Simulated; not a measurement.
# WSiH₂ (singlet): the correlation ladder, def2-SVP, part 2 of 2

Gaussian basis; def2-SVP, core rule «outside noble gas», up to 9 orbitals frozen. The steps go on from the part before.

## Step 5: CCSDT(Q) on RHF

Contents of in.yaml:

```yaml
crystal:
  periodic: [false, false, false]
  atoms:
    - {symbol: W, position_ang: [0.000000, -0.000119, 0.323103]}
    - {symbol: Si, position_ang: [0.000000, 0.004683, -1.911682]}
    - {symbol: H, position_ang: [0.000000, 1.130796, -2.905601]}
    - {symbol: H, position_ang: [0.000000, -1.239526, -2.758111]}
basis:
  gaussian: {orbitals: def2-SVP}
magnetization: {spin_polarized: false}
correlation: {method: ccsdt_q, electrons: outside_noble_gas}
```

Command:

```console
$ dft run in.yaml --threads 1 --pin off --events-out ev --progress --plain --max-ram 2393MiB
```

Output:

```text
Functional definition: HF
  name "HF"
  cite "Fock, Z. Phys. 61, 126 (1930) doi:10.1007/BF01340294"
  parent pbe
  exchange = exact_x
  correlation = 0
1032 factors; integrals over basis functions are off by at most 2.2e-7 eV
mean field evaluation 1: about -9689.1257 eV, gradient 2.3e1 eV
mean field evaluation 2: about -9689.1291 eV, gradient 2.3e1 eV
mean field evaluation 4: about -9691.1801 eV, gradient 2.7e0 eV
mean field evaluation 8: about -9691.3066 eV, gradient 2.2e-1 eV
mean field evaluation 16: about -9691.3095 eV, gradient 7.2e-2 eV
mean field evaluation 32: about -9691.3041 eV, gradient 2.2e-1 eV
mean field evaluation 64: about -9691.4094 eV, gradient 1.8e-1 eV
mean field evaluation 96: about -9690.2970 eV, gradient 1.1e1 eV
mean field evaluation 128: about -9690.7572 eV, gradient 4.7e0 eV
mean field evaluation 160: about -9691.4240 eV, gradient 5.2e-2 eV
mean field evaluation 192: about -9691.0258 eV, gradient 9.8e0 eV
mean field evaluation 224: about -9691.4176 eV, gradient 1.3e-1 eV
mean field evaluation 256: about -9691.4242 eV, gradient 4.6e-2 eV
mean field evaluation 288: about -9691.3939 eV, gradient 1.1e-1 eV
mean field evaluation 320: about -9690.7704 eV, gradient 1.5e0 eV
mean field evaluation 352: about -9691.2275 eV, gradient 1.6e-1 eV
mean field evaluation 384: about -9685.3267 eV, gradient 3.8e1 eV
mean field evaluation 416: about -9691.3168 eV, gradient 3.3e-1 eV
mean field evaluation 448: about -9680.8420 eV, gradient 1.9e1 eV
mean field evaluation 480: about -9689.0336 eV, gradient 5.5e-4 eV
mean field evaluation 512: about -9690.8408 eV, gradient 2.6e-4 eV
mean field evaluation 544: about -9690.6887 eV, gradient 3.5e-3 eV
mean field evaluation 576: about -9688.0085 eV, gradient 5.6e0 eV
mean field evaluation 608: about -9691.1192 eV, gradient 2.7e-1 eV
mean field evaluation 640: about -9690.8444 eV, gradient 6.6e-2 eV
mean field evaluation 672: about -9688.9869 eV, gradient 7.9e-1 eV
mean field evaluation 704: about -9685.0728 eV, gradient 2.5e1 eV
mean field evaluation 736: about -9687.3776 eV, gradient 2.8e0 eV
mean field evaluation 768: about -9683.9227 eV, gradient 2.8e1 eV
mean field evaluation 800: about -9687.7372 eV, gradient 6.8e-3 eV
mean field evaluation 832: about -9687.9300 eV, gradient 4.8e-2 eV
mean field evaluation 864: about -9691.1218 eV, gradient 3.8e-2 eV
mean field evaluation 896: about -9691.2265 eV, gradient 2.2e-1 eV
mean field evaluation 928: about -9690.6886 eV, gradient 4.1e-2 eV
mean field evaluation 960: about -9686.9734 eV, gradient 3.3e-4 eV
mean field evaluation 992: about -9689.0861 eV, gradient 3.3e-1 eV
mean field evaluation 1024: about -9688.7652 eV, gradient 1.5e0 eV
mean field evaluation 1056: about -9687.2282 eV, gradient 5.6e-1 eV
mean field evaluation 1088: about -9691.2296 eV, gradient 3.9e-3 eV
mean field evaluation 1120: about -9685.5363 eV, gradient 1.6e1 eV
mean field evaluation 1152: about -9686.8900 eV, gradient 2.3e1 eV
mean field evaluation 1184: about -9690.4297 eV, gradient 1.6e0 eV
mean field evaluation 1216: about -9687.9057 eV, gradient 9.7e0 eV
mean field evaluation 1248: about -9688.8584 eV, gradient 1.7e0 eV
mean field evaluation 1280: about -9687.6461 eV, gradient 5.3e0 eV
mean field evaluation 1312: about -9691.3085 eV, gradient 3.1e-3 eV
mean field evaluation 1344: about -9690.8409 eV, gradient 1.2e-2 eV
mean field evaluation 1376: about -9691.1244 eV, gradient 9.0e-2 eV
mean field evaluation 1408: about -9687.8142 eV, gradient 1.0e0 eV
mean field evaluation 1440: about -9687.4037 eV, gradient 1.5e1 eV
mean field evaluation 1472: about -9690.6887 eV, gradient 1.4e-3 eV
mean field evaluation 1504: about -9685.0057 eV, gradient 2.4e0 eV
mean field evaluation 1536: about -9687.1936 eV, gradient 5.7e0 eV
mean field -9691.42427879 eV, -356.1532731624 hartree, gradient 2.7e-6 eV, S^2 0.000000; 28 other end points of the search recorded, 0 dependent functions left out; unrestricted orbitals would lower it
mean field evaluation 1568: about -9693.1783 eV, gradient 2.5e-1 eV
determinant -9691.42427879 eV, -356.1532731624 hartree, with singles and doubles -9698.98900004 eV, -356.4312715407 hartree
determinant -9691.39476586 eV, -356.1521885820 hartree, with singles and doubles -9698.96429205 eV, -356.4303635388 hartree
determinant -9691.30850045 eV, -356.1490183868 hartree, with singles and doubles -9699.04613832 eV, -356.4333713338 hartree
determinant -9691.22962288 eV, -356.1461196895 hartree, with singles and doubles -9698.50538682 eV, -356.4134990824 hartree
determinant -9691.12253483 eV, -356.1421842764 hartree, with singles and doubles -9698.47415181 eV, -356.4123512170 hartree
determinant -9690.84075765 eV, -356.1318291559 hartree, with singles and doubles -9698.08271891 eV, -356.3979663233 hartree
determinant -9690.68867808 eV, -356.1262403348 hartree, with singles and doubles -9698.05984069 eV, -356.3971255644 hartree
determinant -9689.08351752 eV, -356.0672517722 hartree, with singles and doubles -9696.00707239 eV, -356.3216877206 hartree
determinant -9689.03356674 eV, -356.0654161150 hartree, with singles and doubles -9696.05887014 eV, -356.3235912528 hartree
determinant -9687.93029639 eV, -356.0248716774 hartree, with singles and doubles -9694.41416667 eV, -356.2631495150 hartree
determinant -9686.97343797 eV, -355.9897077788 hartree, with singles and doubles -9693.70220802 eV, -356.2369855175 hartree
determinant -9691.42427879 eV, -356.1532731624 hartree, with singles and doubles -9699.03093761 eV, -356.4328127179 hartree
determinant -9691.39476586 eV, -356.1521885820 hartree, with singles and doubles -9699.00265749 eV, -356.4317734427 hartree
determinant -9691.30850045 eV, -356.1490183868 hartree, with singles and doubles -9699.06778789 eV, -356.4341669406 hartree
determinant -9691.22962288 eV, -356.1461196895 hartree, with singles and doubles -9698.53094448 eV, -356.4144383093 hartree
mean field evaluation 1600: about -9691.2654 eV, gradient 1.0e0 eV
mean field evaluation 1632: about -9693.1882 eV, gradient 1.9e-3 eV
mean field evaluation 1664: about -9693.1952 eV, gradient 4.5e-1 eV
mean field evaluation 1696: about -9693.1671 eV, gradient 9.0e-1 eV
mean field evaluation 1728: about -9692.9275 eV, gradient 1.4e-2 eV
mean field evaluation 1760: about -9692.6112 eV, gradient 5.7e-1 eV
mean field evaluation 1792: about -9691.5447 eV, gradient 8.0e-1 eV
mean field evaluation 1824: about -9692.6145 eV, gradient 1.4e0 eV
mean field evaluation 1856: about -9693.1865 eV, gradient 2.8e-1 eV
mean field evaluation 1888: about -9692.9510 eV, gradient 1.6e0 eV
mean field evaluation 1920: about -9693.0938 eV, gradient 3.2e0 eV
mean field evaluation 1952: about -9691.8367 eV, gradient 1.5e0 eV
mean field evaluation 1984: about -9693.1882 eV, gradient 1.3e-2 eV
mean field evaluation 2016: about -9691.9616 eV, gradient 1.5e0 eV
mean field evaluation 2048: about -9692.8548 eV, gradient 1.6e-1 eV
mean field evaluation 2080: about -9693.1889 eV, gradient 3.2e-2 eV
mean field evaluation 2112: about -9693.1994 eV, gradient 1.3e-1 eV
mean field evaluation 2144: about -9691.7716 eV, gradient 3.0e0 eV
mean field evaluation 2176: about -9693.1867 eV, gradient 4.6e-2 eV
unrestricted determinant -9693.20332559 eV, -356.2186519261 hartree, S^2 2.4720
9 core orbitals not correlated: weight in the atoms' cores, before any rotation towards them, 0.999 or more for the frozen orbitals, at most 0.000 for the correlated occupied ones
reference -9691.30850045 eV, -356.1490183868 hartree; 6, 6 occupied and 45, 45 virtual orbitals, 1032 factors
second order -6.96754755 eV of doubles, -0.00000000 eV of singles
cycle   1  -7.07741097 eV  change   -1.1e-1 eV  update   1.5e-1
cycle   2  -7.63118496 eV  change   -5.5e-1 eV  update   9.2e-2
cycle   3  -8.15619749 eV  change   -5.3e-1 eV  update   6.2e-2
cycle   4  -8.17565798 eV  change   -1.9e-2 eV  update   3.9e-2
cycle   5  -8.27829986 eV  change   -1.0e-1 eV  update   3.2e-2
cycle   6  -8.42267054 eV  change   -1.4e-1 eV  update   2.0e-2
cycle   7  -8.44450903 eV  change   -2.2e-2 eV  update   1.3e-2
cycle   8  -8.45471997 eV  change   -1.0e-2 eV  update   7.8e-3
cycle   9  -8.46369783 eV  change   -9.0e-3 eV  update   5.7e-3
cycle  10  -8.46050018 eV  change    3.2e-3 eV  update   4.2e-3
cycle  11  -8.46147425 eV  change   -9.7e-4 eV  update   3.2e-3
cycle  12  -8.46443812 eV  change   -3.0e-3 eV  update   2.5e-3
cycle  13  -8.46487495 eV  change   -4.4e-4 eV  update   1.9e-3
cycle  14  -8.46583779 eV  change   -9.6e-4 eV  update   1.6e-3
cycle  15  -8.46629106 eV  change   -4.5e-4 eV  update   1.2e-3
cycle  16  -8.46638817 eV  change   -9.7e-5 eV  update   1.1e-3
cycle  17  -8.46580313 eV  change    5.9e-4 eV  update   9.2e-4
cycle  18  -8.46646639 eV  change   -6.6e-4 eV  update   7.8e-4
cycle  19  -8.46699746 eV  change   -5.3e-4 eV  update   6.9e-4
cycle  20  -8.46783162 eV  change   -8.3e-4 eV  update   6.1e-4
cycle  21  -8.46841034 eV  change   -5.8e-4 eV  update   5.4e-4
cycle  22  -8.46850213 eV  change   -9.2e-5 eV  update   5.0e-4
cycle  23  -8.46824838 eV  change    2.5e-4 eV  update   4.5e-4
cycle  24  -8.46826450 eV  change   -1.6e-5 eV  update   4.0e-4
cycle  25  -8.46801911 eV  change    2.5e-4 eV  update   3.5e-4
cycle  26  -8.46792319 eV  change    9.6e-5 eV  update   3.0e-4
cycle  27  -8.46807197 eV  change   -1.5e-4 eV  update   2.3e-4
cycle  28  -8.46792013 eV  change    1.5e-4 eV  update   1.7e-4
cycle  29  -8.46786102 eV  change    5.9e-5 eV  update   1.4e-4
cycle  30  -8.46781641 eV  change    4.5e-5 eV  update   1.1e-4
cycle  31  -8.46780856 eV  change    7.8e-6 eV  update   8.8e-5
cycle  32  -8.46787152 eV  change   -6.3e-5 eV  update   7.4e-5
cycle  33  -8.46794481 eV  change   -7.3e-5 eV  update   6.0e-5
cycle  34  -8.46796272 eV  change   -1.8e-5 eV  update   4.9e-5
cycle  35  -8.46799264 eV  change   -3.0e-5 eV  update   4.2e-5
cycle  36  -8.46800186 eV  change   -9.2e-6 eV  update   3.5e-5
cycle  37  -8.46800645 eV  change   -4.6e-6 eV  update   2.9e-5
cycle  38  -8.46802396 eV  change   -1.8e-5 eV  update   2.6e-5
cycle  39  -8.46803515 eV  change   -1.1e-5 eV  update   2.4e-5
cycle  40  -8.46804253 eV  change   -7.4e-6 eV  update   2.2e-5
cycle  41  -8.46804498 eV  change   -2.5e-6 eV  update   2.0e-5
cycle  42  -8.46803995 eV  change    5.0e-6 eV  update   1.9e-5
cycle  43  -8.46804049 eV  change   -5.3e-7 eV  update   1.7e-5
cycle  44  -8.46804492 eV  change   -4.4e-6 eV  update   1.6e-5
cycle  45  -8.46804786 eV  change   -2.9e-6 eV  update   1.4e-5
cycle  46  -8.46804950 eV  change   -1.6e-6 eV  update   1.2e-5
cycle  47  -8.46804503 eV  change    4.5e-6 eV  update   1.1e-5
cycle  48  -8.46803682 eV  change    8.2e-6 eV  update   8.9e-6
cycle  49  -8.46803405 eV  change    2.8e-6 eV  update   7.5e-6
cycle  50  -8.46803306 eV  change    9.9e-7 eV  update   6.4e-6
cycle  51  -8.46803646 eV  change   -3.4e-6 eV  update   5.3e-6
cycle  52  -8.46803979 eV  change   -3.3e-6 eV  update   4.1e-6
cycle  53  -8.46804123 eV  change   -1.4e-6 eV  update   3.4e-6
cycle  54  -8.46804269 eV  change   -1.5e-6 eV  update   2.9e-6
cycle  55  -8.46804443 eV  change   -1.7e-6 eV  update   2.4e-6
cycle  56  -8.46804618 eV  change   -1.8e-6 eV  update   2.1e-6
cycle  57  -8.46804870 eV  change   -2.5e-6 eV  update   1.7e-6
cycle  58  -8.46804934 eV  change   -6.4e-7 eV  update   1.4e-6
perturbative correction -0.12322496 eV, -0.0045284337 hartree
Total energy: -9699.89977475 eV, -356.4647418939 hartree
```

It took 96 s on 1 thread of Arm Neoverse V1, shared host; peak memory 0.35 GiB.

From the report: correlation -8.5913 eV; T1 0.043; largest double amplitude 0.34.

## Step 6: CASSCF and MRCISD+Q, 8 electrons in 8 orbitals

Edit in.yaml of step 5 so:

```diff
@@ -9,3 +9,2 @@
   gaussian: {orbitals: def2-SVP}
-magnetization: {spin_polarized: false}
-correlation: {method: ccsdt_q, electrons: outside_noble_gas}
+correlation: {method: fic_mrcisd_q, electrons: outside_noble_gas, active_space: {window: {electrons: 8, orbitals: 8}}}
```

Same command.

Output:

```text
Functional definition: HF
  name "HF"
  cite "Fock, Z. Phys. 61, 126 (1930) doi:10.1007/BF01340294"
  parent pbe
  exchange = exact_x
  correlation = 0
587 factors; integrals over basis functions are off by at most 1.2e-3 eV
mean field evaluation 1: about -9689.1257 eV, gradient 2.3e1 eV
mean field evaluation 2: about -9689.1293 eV, gradient 2.3e1 eV
mean field evaluation 4: about -9691.1800 eV, gradient 2.7e0 eV
mean field evaluation 8: about -9691.3066 eV, gradient 2.2e-1 eV
mean field evaluation 16: about -9691.3095 eV, gradient 7.2e-2 eV
mean field evaluation 32: about -9691.3020 eV, gradient 1.3e0 eV
mean field evaluation 64: about -9691.2298 eV, gradient 8.3e-2 eV
mean field evaluation 96: about -9691.4242 eV, gradient 4.3e-2 eV
mean field evaluation 128: about -9691.3964 eV, gradient 1.3e0 eV
mean field evaluation 160: about -9691.4218 eV, gradient 5.5e-2 eV
mean field evaluation 192: about -9691.4220 eV, gradient 5.8e-2 eV
mean field evaluation 224: about -9691.3939 eV, gradient 1.1e-1 eV
mean field evaluation 256: about -9690.7703 eV, gradient 1.5e0 eV
mean field evaluation 288: about -9691.3095 eV, gradient 7.3e-2 eV
mean field evaluation 320: about -9691.4240 eV, gradient 2.3e-2 eV
mean field -9691.42425310 eV, -356.1532722182 hartree, gradient 3.3e-6 eV, S^2 0.000000; 22 other end points of the search recorded, 0 dependent functions left out; unrestricted orbitals would lower it
reference -9691.42425310 eV, -356.1532722182 hartree; 15, 15 occupied and 45, 45 virtual orbitals, 587 factors
state -9694.04820657 eV, -356.2497007296 hartree
contracted CI cycle   1: correlation 0.00000000 eV, 0.0000000000 hartree, residual 1.70e1 eV
contracted CI cycle   2: correlation -4.72199967 eV, -0.1735302873 hartree, residual 3.18e0 eV
contracted CI cycle   3: correlation -4.93811367 eV, -0.1814723300 hartree, residual 9.95e-1 eV
contracted CI cycle   4: correlation -4.96600967 eV, -0.1824974891 hartree, residual 5.10e-1 eV
contracted CI cycle   5: correlation -4.97529202 eV, -0.1828386095 hartree, residual 3.46e-1 eV
contracted CI cycle   6: correlation -4.97927825 eV, -0.1829851007 hartree, residual 2.05e-1 eV
contracted CI cycle   7: correlation -4.98040757 eV, -0.1830266023 hartree, residual 9.45e-2 eV
contracted CI cycle   8: correlation -4.98063640 eV, -0.1830350115 hartree, residual 4.27e-2 eV
contracted CI cycle   9: correlation -4.98068596 eV, -0.1830368331 hartree, residual 2.07e-2 eV
contracted CI cycle  10: correlation -4.98069858 eV, -0.1830372968 hartree, residual 1.12e-2 eV
contracted CI cycle  11: correlation -4.98070277 eV, -0.1830374509 hartree, residual 6.58e-3 eV
contracted CI cycle  12: correlation -4.98070411 eV, -0.1830375001 hartree, residual 3.57e-3 eV
contracted CI cycle  13: correlation -4.98070450 eV, -0.1830375142 hartree, residual 1.92e-3 eV
contracted CI cycle  14: correlation -4.98070461 eV, -0.1830375182 hartree, residual 1.01e-3 eV
state -9694.04820657 eV, -356.2497007296 hartree; corrected -9699.61872531 eV, -356.4544135173 hartree
Total energy: -9699.61872531 eV, -356.4544135173 hartree
```

Run time: 38 s. Hardware: 1 thread of Arm Neoverse V1, shared host.

From the report: 2,450 determinants; active occupations 1.95, 1.91, 1.89, 1.54, 0.51, 0.11, 0.05, 0.04.

## Step 7: CASSCF and NEVPT2, 8 electrons in 8 orbitals

Edit in.yaml of step 6 so:

```diff
@@ -9,2 +9,2 @@
   gaussian: {orbitals: def2-SVP}
-correlation: {method: fic_mrcisd_q, electrons: outside_noble_gas, active_space: {window: {electrons: 8, orbitals: 8}}}
+correlation: {method: sc_nevpt2, electrons: outside_noble_gas, active_space: {window: {electrons: 8, orbitals: 8}}}
```

Same command.

Output:

```text
Functional definition: HF
  name "HF"
  cite "Fock, Z. Phys. 61, 126 (1930) doi:10.1007/BF01340294"
  parent pbe
  exchange = exact_x
  correlation = 0
587 factors; integrals over basis functions are off by at most 1.2e-3 eV
mean field evaluation 1: about -9689.1257 eV, gradient 2.3e1 eV
mean field evaluation 2: about -9689.1293 eV, gradient 2.3e1 eV
mean field evaluation 4: about -9691.1800 eV, gradient 2.7e0 eV
mean field evaluation 8: about -9691.3066 eV, gradient 2.2e-1 eV
mean field evaluation 16: about -9691.3095 eV, gradient 7.2e-2 eV
mean field evaluation 32: about -9691.3020 eV, gradient 1.3e0 eV
mean field evaluation 64: about -9691.2298 eV, gradient 8.3e-2 eV
mean field evaluation 96: about -9691.4242 eV, gradient 4.3e-2 eV
mean field evaluation 128: about -9691.3964 eV, gradient 1.3e0 eV
mean field evaluation 160: about -9691.4218 eV, gradient 5.5e-2 eV
mean field evaluation 192: about -9691.4220 eV, gradient 5.8e-2 eV
mean field evaluation 224: about -9691.3939 eV, gradient 1.1e-1 eV
mean field evaluation 256: about -9690.7703 eV, gradient 1.5e0 eV
mean field evaluation 288: about -9691.3095 eV, gradient 7.3e-2 eV
mean field evaluation 320: about -9691.4240 eV, gradient 2.3e-2 eV
mean field -9691.42425310 eV, -356.1532722182 hartree, gradient 3.3e-6 eV, S^2 0.000000; 22 other end points of the search recorded, 0 dependent functions left out; unrestricted orbitals would lower it
reference -9691.42425310 eV, -356.1532722182 hartree; 15, 15 occupied and 45, 45 virtual orbitals, 587 factors
state -9694.04820657 eV, -356.2497007296 hartree
state -9694.04820657 eV, -356.2497007296 hartree; corrected -9698.38308658 eV, -356.4090046317 hartree
Total energy: -9698.38308658 eV, -356.4090046317 hartree
```

Run time: 35 s. Hardware: 1 thread of Arm Neoverse V1, shared host.

From the report: 2,450 determinants; active occupations 1.95, 1.91, 1.89, 1.54, 0.51, 0.11, 0.05, 0.04.

## Step 8: Misses and costs

No level here is safe as a reference; RCCSDT(Q) serves as a yardstick only. Rows without a time are mean-field rows or come out of runs for another level: lower rungs of the coupled-cluster runs, CASSCF and MRCISD of the multireference runs, or the Hartree-Fock search. The times of RCCSD(T) include forces.

Differences are taken before rounding.

```
           method  energy from the lowest RHF (kJ/mol)  from RCCSDT(Q) (kJ/mol)  time
              UHF                               -171.7                   +646.1  21 s
             RMP2                               -661.1                   +156.7      
             CISD                               -634.6                   +183.2   8 s
            RCCSD                               -737.5                    +80.3      
         RCCSD(T)                               -794.3                    +23.5  43 s
           RCCSDT                               -805.9                    +11.9      
        RCCSDT(Q)                               -817.8                        0  96 s
  CASSCF frontier                               -253.2                   +564.6      
  NEVPT2 frontier                               -671.4                   +146.3  35 s
  MRCISD frontier                               -733.7                    +84.0      
MRCISD+Q frontier                               -790.6                    +27.1  38 s
```

Among the levels timed on like hardware and quicker than the yardstick, those that no quicker one beats, quickest first: CISD (8 s, +183.2 kJ/mol); NEVPT2 frontier (35 s, +146.3 kJ/mol); MRCISD+Q frontier (38 s, +27.1 kJ/mol); RCCSD(T) (43 s, +23.5 kJ/mol).


## Step 9: Results

The summary covers parts 1 to 2.

| quantity | value |
| --- | --- |
| RCCSDT(Q) from the RHF energy | -8.4755 eV |
| RMP2 from RCCSDT(Q) | +156.7 kJ/mol |
| RCCSD from RCCSDT(Q) | +80.3 kJ/mol |
| RCCSD(T) from RCCSDT(Q) | +23.5 kJ/mol |
| NEVPT2 frontier from RCCSDT(Q) | +146.3 kJ/mol |
| MRCISD+Q frontier from RCCSDT(Q) | +27.1 kJ/mol |
| T1 diagnostic | 0.042 |

In words: RCCSD(T) misses by +23.5 kJ/mol, 2.9 % of the correlation energy. Coupled cluster took another determinant than the lowest Hartree-Fock one. Warnings: restricted reference is unstable; spin contamination; coupled cluster took another determinant than the lowest; large T1 diagnostic.
